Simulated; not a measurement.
Program: an electronic-structure code.

The input (input.yaml):

```yaml
accuracy: low
crystal:
  lattice:
    - [-2.492925, -1.439291, 9.07369]
    - [2.492925, -1.439291, 9.07369]
    - [0.0, 2.878582, 9.07369]
  atoms:
    - { symbol: Al, position: [0.176, 0.176, 0.176] }
    - { symbol: Al, position: [0.074, 0.074, 0.074] }
    - { symbol: Al, position: [0.324, 0.324, 0.324] }
    - { symbol: Al, position: [0.426, 0.426, 0.426] }
    - { symbol: O, position: [0.319, 0.931, 0.625] }
    - { symbol: O, position: [0.625, 0.319, 0.931] }
    - { symbol: O, position: [0.931, 0.625, 0.319] }
    - { symbol: O, position: [0.181, 0.569, 0.875] }
    - { symbol: O, position: [0.875, 0.181, 0.569] }
    - { symbol: O, position: [0.569, 0.875, 0.181] }
    - { symbol: Al, position: [0.676, 0.676, 0.676] }
    - { symbol: Al, position: [0.574, 0.574, 0.574] }
    - { symbol: Al, position: [0.824, 0.824, 0.824] }
    - { symbol: Al, position: [0.926, 0.926, 0.926] }
    - { symbol: O, position: [0.819, 0.431, 0.125] }
    - { symbol: O, position: [0.125, 0.819, 0.431] }
    - { symbol: O, position: [0.431, 0.125, 0.819] }
    - { symbol: O, position: [0.681, 0.069, 0.375] }
    - { symbol: O, position: [0.375, 0.681, 0.069] }
    - { symbol: O, position: [0.069, 0.375, 0.681] }
basis:
  ecutwfc: 420.0
kpoints:
  mp_grid: { grid: [3, 3, 3] }
hamiltonian:
  xc: pbesol
  pseudopotentials: { kind: paw, paw: { folder: soft_1 } }
scf:
  occupations: { method: fermi_dirac, width: 0.17 }
  lower_state_search: "off"
  max_iter: 2
md:
  timestep: 1
  n_steps: 25
  ensemble: nvt_langevin
  temperature: 300.0
  initial_velocities: maxwell_boltzmann
  seed: 631970
  friction: 0.02
```

Command:

```bash
$ dft run input.yaml --threads 2 --pin off --max-ram 5120MiB --backend cpu --events-out ev --progress --plain --runs-dir out
```

What does the program answer?

No converged result was reached.

```
[...]
Error: did not converge after 2 iterations: dr2 = 1.45e0 (threshold 2.00e-8), under the density mixer `msr1`, which `scf.mixing.algorithm: auto` chose by the deck's other keys (type `scf.mixing.algorithm: msr1` to keep it); raise `scf.max_iter`, which need not help a stalled SCF, or adjust the mixing (`scf.mixing`) or, under a smearing, its width (`scf.occupations.width`, in either direction: another width is another result); this run sums exchange and correlation on more points than the dense …
```

The run behind this (20 atoms in its input, 2 SCF iterations) lasted 4.4 s of wall time on 2 threads of Arm Neoverse V2, with a peak memory of 0.48 GiB. The host was shared, so the time is rough. The program was a development build.
